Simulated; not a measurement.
**CH₄AlClO: one molecule under many settings**

How do the results and run time of CH₄AlClO respond when the settings are drawn wide?

The runs use an electronic-structure code, Gaussian basis; the settings change from run to run.

## Step 1: The geometry

The structure was relaxed beforehand with PBE0-D4 in a triple-zeta def2 set.

SMILES `C[O][AlH][Cl]`, 8 atoms, charge 0, spin multiplicity 1.

Atoms are counted from 1 here; the program's logs count them from 0.

Bond lengths: C1–O2 1.400 Å, C1–H5 1.094 Å, C1–H6 1.096 Å, C1–H7 1.094 Å, O2–Al3 1.672 Å, Al3–Cl4 2.097 Å, Al3–H8 1.563 Å. Angles: O2–C1–H5 109.9°, O2–C1–H6 112.3°, O2–C1–H7 109.8°, H5–C1–H6 108.3°, H5–C1–H7 108.0°, H6–C1–H7 108.3°, C1–O2–Al3 136.5°, O2–Al3–Cl4 118.9°, O2–Al3–H8 119.8°, Cl4–Al3–H8 121.3°.

## Step 2: wB97X-V/def2-TZVPP

Options: unrestricted orbitals, a grid of angular degree 23.

Contents of in.yaml:

```yaml
crystal:
  periodic: [false, false, false]
  atoms:
    - {symbol: C, position_ang: [0.132232, 1.250623, 0.263001]}
    - {symbol: O, position_ang: [0.645290, 0.051987, -0.246044]}
    - {symbol: Al, position_ang: [0.103413, -1.519677, -0.426623]}
    - {symbol: Cl, position_ang: [-1.828977, -2.007773, 0.224422]}
    - {symbol: H, position_ang: [0.118428, 2.012381, -0.522456]}
    - {symbol: H, position_ang: [-0.886521, 1.136165, 0.649967]}
    - {symbol: H, position_ang: [0.770224, 1.612626, 1.074965]}
    - {symbol: H, position_ang: [1.038010, -2.593332, -1.072933]}
basis:
  gaussian: {orbitals: def2-TZVPP, final_grid: {core_spheres: 8, valence_spheres: 7, degree: 23}}
magnetization: {spin_polarized: true, initial_magnetization: 0}
hamiltonian: {xc: {name: wB97X-V}}
```

Started as:

```bash
$ dft run in.yaml --threads 2 --pin off --events-out ev --progress --plain --max-ram 32768MiB --backend cpu
```

The program printed:

```text
Functional definition: wB97X-V
  name "wB97X-V"
  cite "Mardirossian & Head-Gordon, Phys. Chem. Chem. Phys. 16, 9904 (2014) doi:10.1039/C3CP54374A"
  cite "Becke, J. Chem. Phys. 107, 8554 (1997) doi:10.1063/1.475007"
  cite "Vydrov & Van Voorhis, J. Chem. Phys. 133, 244103 (2010) doi:10.1063/1.3521275"
  parameter omega = 0.3/bohr
  parameter cx = 0.167
  parameter cx1 = 0.603
  parameter cx2 = 1.194
  parameter css0 = 0.556
  parameter css1 = -0.257
  parameter cos0 = 1.219
  parameter cos1 = -1.850
  parameter b = 6.0
  parameter c = 0.01
  exchange = spin_sum(e_x_unif_sr(omega)*poly(b97_u_x, 1 - cx, cx1, cx2)) + cx*exact_x_sr(omega) + exact_x_lr(omega)
  correlation = spin_sum(e_c_pw_same_spin*poly(b97_u_same, css0, css1))
      + integral(e_c_pw_opposite_spin*poly(b97_u_opposite, cos0, cos1)) + vv10(b, c)
1165 factors; their error is unknown
254 factors; integrals over basis functions are off by at most 2.1e-5 eV
mean field evaluation 1: about -22265.5587 eV, gradient 3.4e1 eV
mean field evaluation 2: about -22264.5770 eV, gradient 4.0e1 eV
mean field evaluation 4: about -22269.7700 eV, gradient 1.3e0 eV
mean field evaluation 8: about -22269.8050 eV, gradient 2.6e-1 eV
mean field evaluation 16: about -22269.8051 eV, gradient 4.1e-5 eV
mean field -22269.80514682 eV, -818.4002441294 hartree, gradient 4.1e-5 eV, S^2 0.000000; 0 other end points of the search recorded, 0 dependent functions left out
reference -22269.80514470 eV, -818.4002440518 hartree; 24, 24 occupied and 178, 178 virtual orbitals, 1165 factors
Total energy: -22269.80514470 eV, -818.4002440518 hartree
```

It took 8.5 s on 2 threads, shared host; peak memory 0.66 GiB.

⟨S²⟩ 0.000.

## Step 3: PBEsol/x2c-TZVPPall

This run has multiplicity 3, D3(BJ) with three-body dispersion, relativity set to scalar.

in.yaml: that of step 2 with these lines changed.

```diff
@@ -12,4 +12,5 @@
 basis:
-  gaussian: {orbitals: def2-TZVPP, final_grid: {core_spheres: 8, valence_spheres: 7, degree: 23}}
-magnetization: {spin_polarized: true, initial_magnetization: 0}
-hamiltonian: {xc: {name: wB97X-V}}
+  gaussian: {orbitals: x2c-TZVPPall}
+magnetization: {spin_polarized: true, initial_magnetization: 2}
+hamiltonian: {xc: {name: PBEsol}, dispersion: d3bjatm, pseudopotentials: {relativity: scalar}}
+output: {forces: true}
```

Same command.

The program printed:

```text
Functional definition: PBEsol
  name "PBEsol"
  cite "Perdew et al., Phys. Rev. Lett. 100, 136406 (2008) doi:10.1103/PhysRevLett.100.136406"
  cite "Perdew, Burke & Ernzerhof, Phys. Rev. Lett. 77, 3865 (1996) doi:10.1103/PhysRevLett.77.3865"
  parent pbesol
  exchange = pbesol_x
  correlation = pbesol_c
1131 factors; their error is unknown
mean field evaluation 1: about -22244.4623 eV, gradient 6.0e1 eV
mean field evaluation 2: about -21943.9237 eV, gradient 1.9e2 eV
mean field evaluation 4: about -22252.1737 eV, gradient 5.1e1 eV
mean field evaluation 8: about -22262.4597 eV, gradient 1.3e1 eV
mean field evaluation 16: about -22264.0343 eV, gradient 2.5e0 eV
mean field evaluation 32: about -22262.9395 eV, gradient 8.8e0 eV
mean field evaluation 64: about -22263.2309 eV, gradient 3.9e0 eV
mean field evaluation 96: about -22264.0786 eV, gradient 4.6e-6 eV
mean field -22264.07901763 eV, -818.1898127630 hartree, gradient 1.2e-5 eV, S^2 2.002455; 10 other end points of the search recorded, 0 dependent functions left out
the calculation of the forces begins
reference -22264.07906371 eV, -818.1898144565 hartree; 25, 23 occupied and 177, 179 virtual orbitals, 1131 factors
Total energy: -22264.13922858 eV, -818.1920254748 hartree
Relativity: scalar
Atom 0 at     0.132232     1.250623     0.263001 Å, force    -0.433137    -1.330750    -0.631938 eV/Å
Atom 1 at     0.645290     0.051987    -0.246044 Å, force     0.859018     3.534298     1.047808 eV/Å
Atom 2 at     0.103413    -1.519677    -0.426623 Å, force    -0.339785    -2.017961    -0.292741 eV/Å
Atom 3 at    -1.828977    -2.007773     0.224422 Å, force    -0.910793    -0.192404     0.314850 eV/Å
Atom 4 at     0.118428     2.012381    -0.522456 Å, force     0.181308     0.429145    -0.312153 eV/Å
Atom 5 at    -0.886521     1.136165     0.649967 Å, force    -0.270032    -0.076642     0.079195 eV/Å
Atom 6 at     0.770224     1.612626     1.074965 Å, force     0.578027     0.147261     0.223718 eV/Å
Atom 7 at     1.038010    -2.593332    -1.072933 Å, force     0.335395    -0.492947    -0.428740 eV/Å
Dipole moment:    -0.008575     0.778022     0.189393 e Å
```

It took 34 s on 2 threads, shared host; peak memory 0.57 GiB.

Largest force 3.785 eV/Å, dipole 3.85 D, ⟨S²⟩ 2.002.

## Step 4: B3LYP/def2-TZVPD

This run has coordinates scaled by 1.05.

Contents of in.yaml:

```yaml
crystal:
  periodic: [false, false, false]
  atoms:
    - {symbol: C, position_ang: [0.138844, 1.313154, 0.276151]}
    - {symbol: O, position_ang: [0.677555, 0.054587, -0.258347]}
    - {symbol: Al, position_ang: [0.108583, -1.595661, -0.447954]}
    - {symbol: Cl, position_ang: [-1.920425, -2.108161, 0.235643]}
    - {symbol: H, position_ang: [0.124349, 2.113000, -0.548579]}
    - {symbol: H, position_ang: [-0.930847, 1.192974, 0.682466]}
    - {symbol: H, position_ang: [0.808736, 1.693257, 1.128714]}
    - {symbol: H, position_ang: [1.089910, -2.722999, -1.126579]}
basis:
  gaussian: {orbitals: def2-TZVPD}
hamiltonian: {xc: {name: B3LYP}}
output: {forces: true}
```

Launched as before.

The program printed:

```text
Functional definition: B3LYP
  name "B3LYP"
  cite "Stephens, Devlin, Chabalowski & Frisch, J. Phys. Chem. 98, 11623 (1994) doi:10.1021/j100096a001"
  cite "Becke, Phys. Rev. A 38, 3098 (1988) doi:10.1103/PhysRevA.38.3098"
  cite "Lee, Yang & Parr, Phys. Rev. B 37, 785 (1988) doi:10.1103/PhysRevB.37.785"
  cite "Vosko, Wilk & Nusair, Can. J. Phys. 58, 1200 (1980) doi:10.1139/p80-159"
  parameter a0 = 0.2
  parameter ax = 0.72
  parameter ac = 0.81
  exchange = (1 - a0 - ax)*slater_x + ax*b88_x + a0*exact_x
  correlation = (1 - ac)*vwn_rpa_c + ac*lyp_c
1138 factors; their error is unknown
mean field evaluation 1: about -22267.5452 eV, gradient 6.0e1 eV
mean field evaluation 2: about -22228.2005 eV, gradient 1.4e2 eV
mean field evaluation 4: about -22274.3265 eV, gradient 1.0e1 eV
mean field evaluation 8: about -22274.5269 eV, gradient 1.2e-1 eV
mean field evaluation 16: about -22274.5493 eV, gradient 1.4e-4 eV
mean field -22274.54929658 eV, -818.5745884175 hartree, gradient 7.2e-6 eV, S^2 0.000000; 0 other end points of the search recorded, 0 dependent functions left out
the calculation of the forces begins
reference -22274.54960132 eV, -818.5745996164 hartree; 24, 24 occupied and 178, 178 virtual orbitals, 1138 factors
Total energy: -22274.54960132 eV, -818.5745996164 hartree
Atom 0 at     0.138844     1.313154     0.276151 Å, force    -0.165821     0.107112     0.093088 eV/Å
Atom 1 at     0.677555     0.054587    -0.258347 Å, force    -1.063643    -0.159916     0.386037 eV/Å
Atom 2 at     0.108583    -1.595661    -0.447954 Å, force     0.014270     0.849771     0.209370 eV/Å
Atom 3 at    -1.920425    -2.108161     0.235643 Å, force     1.139912     0.271919    -0.387946 eV/Å
Atom 4 at     0.124349     2.113000    -0.548579 Å, force     0.067984    -1.245082     1.095256 eV/Å
Atom 5 at    -0.930847     1.192974     0.682466 Å, force     1.533548     0.088388    -0.603544 eV/Å
Atom 6 at     0.808736     1.693257     1.128714 Å, force    -0.884498    -0.661687    -1.239111 eV/Å
Atom 7 at     1.089910    -2.722999    -1.126579 Å, force    -0.641751     0.749495     0.446850 eV/Å
Dipole moment:     0.146175     0.188442    -0.010935 e Å
```

It took 8.5 s on 2 threads, shared host; peak memory 0.51 GiB.

Largest force 1.660 eV/Å, dipole 1.15 D.

## Step 5: r2SCAN0/def2-TZVP

Options: atoms shaken by 0.15 Å, a point charge of -1.00 e beside it.

Contents of in.yaml:

```yaml
crystal:
  periodic: [false, false, false]
  atoms:
    - {symbol: C, position_ang: [0.180260, 1.435296, 0.549590]}
    - {symbol: O, position_ang: [0.713629, 0.078879, -0.115779]}
    - {symbol: Al, position_ang: [-0.002428, -1.293268, -0.599565]}
    - {symbol: Cl, position_ang: [-1.786437, -1.925436, 0.211141]}
    - {symbol: H, position_ang: [0.028339, 1.947578, -0.299607]}
    - {symbol: H, position_ang: [-0.842271, 1.468273, 0.498196]}
    - {symbol: H, position_ang: [0.877422, 1.297433, 1.082206]}
    - {symbol: H, position_ang: [0.947811, -2.674424, -0.863527]}
basis:
  gaussian: {orbitals: def2-TZVP, point_charges: [{charge: -1.00, position_ang: [5.403, -0.967, -0.114]}]}
hamiltonian: {xc: {name: r2SCAN0}}
output: {forces: true}
```

Same command.

The program printed:

```text
Functional definition: r2SCAN0
  name "r2SCAN0"
  cite "Bursch, Neugebauer, Ehlert & Grimme, J. Chem. Phys. 156, 134105 (2022) doi:10.1063/5.0086040"
  cite "Furness, Kaplan, Ning, Perdew & Sun, J. Phys. Chem. Lett. 11, 8208 (2020) doi:10.1021/acs.jpclett.0c02405"
  cite "Furness, Kaplan, Ning, Perdew & Sun, J. Phys. Chem. Lett. 11, 9248 (2020) doi:10.1021/acs.jpclett.0c03077"
  parent r2scan
  parameter a = 0.25
  parameter k0 = 0.174
  parameter k1 = 0.065
  parameter a1 = 4.9479
  exchange = (1 - a)*r2scan_x(k0 = k0, k1 = k1, a1 = a1) + a*exact_x
  correlation = r2scan_c
1054 factors; their error is unknown
mean field evaluation 1: about -22260.3123 eV, gradient 5.3e1 eV
mean field evaluation 2: about -22249.6391 eV, gradient 9.0e1 eV
mean field evaluation 4: about -22265.7130 eV, gradient 4.1e0 eV
mean field evaluation 8: about -22265.7510 eV, gradient 4.6e-2 eV
mean field evaluation 16: about -22265.7987 eV, gradient 5.2e-5 eV
mean field -22265.79873340 eV, -818.2530111521 hartree, gradient 5.2e-5 eV, S^2 0.000000; 0 other end points of the search recorded, 0 dependent functions left out
the calculation of the forces begins
reference -22265.79874347 eV, -818.2530115221 hartree; 24, 24 occupied and 136, 136 virtual orbitals, 1054 factors
Total energy: -22265.79874347 eV, -818.2530115221 hartree
Atom 0 at     0.180260     1.435296     0.549590 Å, force    -6.733350    -4.075194    -9.289109 eV/Å
Atom 1 at     0.713629     0.078879    -0.115779 Å, force    -1.306896     2.730689     0.238970 eV/Å
Atom 2 at    -0.002428    -1.293268    -0.599565 Å, force     1.737635    -3.037945     0.304902 eV/Å
Atom 3 at    -1.786437    -1.925436     0.211141 Å, force    -1.240898     0.049108     0.093003 eV/Å
Atom 4 at     0.028339     1.947578    -0.299607 Å, force     2.716945     3.536089    -3.104610 eV/Å
Atom 5 at    -0.842271     1.468273     0.498196 Å, force    -3.116272    -1.464742     3.248051 eV/Å
Atom 6 at     0.877422     1.297433     1.082206 Å, force     8.745014     0.917110     8.874400 eV/Å
Atom 7 at     0.947811    -2.674424    -0.863527 Å, force    -0.829603     1.326539    -0.368298 eV/Å
Dipole moment:     0.117736     0.596446    -0.216469 e Å
```

Run time: 7 s. Hardware: 2 threads, shared host.

Largest force 12.493 eV/Å, dipole 3.10 D.

## Step 6: BLYP/def2-SVP

Options: charge +1, multiplicity 2.

Contents of in.yaml:

```yaml
crystal:
  periodic: [false, false, false]
  atoms:
    - {symbol: C, position_ang: [0.132232, 1.250623, 0.263001]}
    - {symbol: O, position_ang: [0.645290, 0.051987, -0.246044]}
    - {symbol: Al, position_ang: [0.103413, -1.519677, -0.426623]}
    - {symbol: Cl, position_ang: [-1.828977, -2.007773, 0.224422]}
    - {symbol: H, position_ang: [0.118428, 2.012381, -0.522456]}
    - {symbol: H, position_ang: [-0.886521, 1.136165, 0.649967]}
    - {symbol: H, position_ang: [0.770224, 1.612626, 1.074965]}
    - {symbol: H, position_ang: [1.038010, -2.593332, -1.072933]}
basis:
  gaussian: {orbitals: def2-SVP}
total_charge: 1
magnetization: {spin_polarized: true, initial_magnetization: 1}
hamiltonian: {xc: {name: BLYP}}
```

Launched as before.

The program printed:

```text
Functional definition: BLYP
  name "BLYP"
  cite "Becke, Phys. Rev. A 38, 3098 (1988) doi:10.1103/PhysRevA.38.3098"
  cite "Lee, Yang & Parr, Phys. Rev. B 37, 785 (1988) doi:10.1103/PhysRevB.37.785"
  parameter beta = 0.0042
  parameter a = 0.04918
  parameter b = 0.132
  parameter c = 0.2533
  parameter d = 0.349
  exchange = b88_x(beta = beta)
  correlation = lyp_c(a = a, b = b, c = c, d = d)
921 factors; their error is unknown
mean field evaluation 1: about -22233.8757 eV, gradient 6.3e1 eV
mean field evaluation 2: about -22033.0949 eV, gradient 1.6e2 eV
mean field evaluation 4: about -22245.2869 eV, gradient 3.7e1 eV
mean field evaluation 8: about -22250.3777 eV, gradient 1.3e1 eV
mean field evaluation 16: about -22252.0794 eV, gradient 1.6e-1 eV
mean field evaluation 32: about -22252.0357 eV, gradient 2.6e-5 eV
mean field evaluation 64: about -22251.5509 eV, gradient 3.1e0 eV
mean field -22252.03574986 eV, -817.7472308358 hartree, gradient 2.2e-6 eV, S^2 0.752724; 8 other end points of the search recorded, 0 dependent functions left out
reference -22252.03608848 eV, -817.7472432798 hartree; 24, 23 occupied and 60, 61 virtual orbitals, 921 factors
Total energy: -22252.03608848 eV, -817.7472432798 hartree
```

Wall time 14 s (2 threads, shared host).

⟨S²⟩ 0.753.

(Part 1 of 2 ends here.)
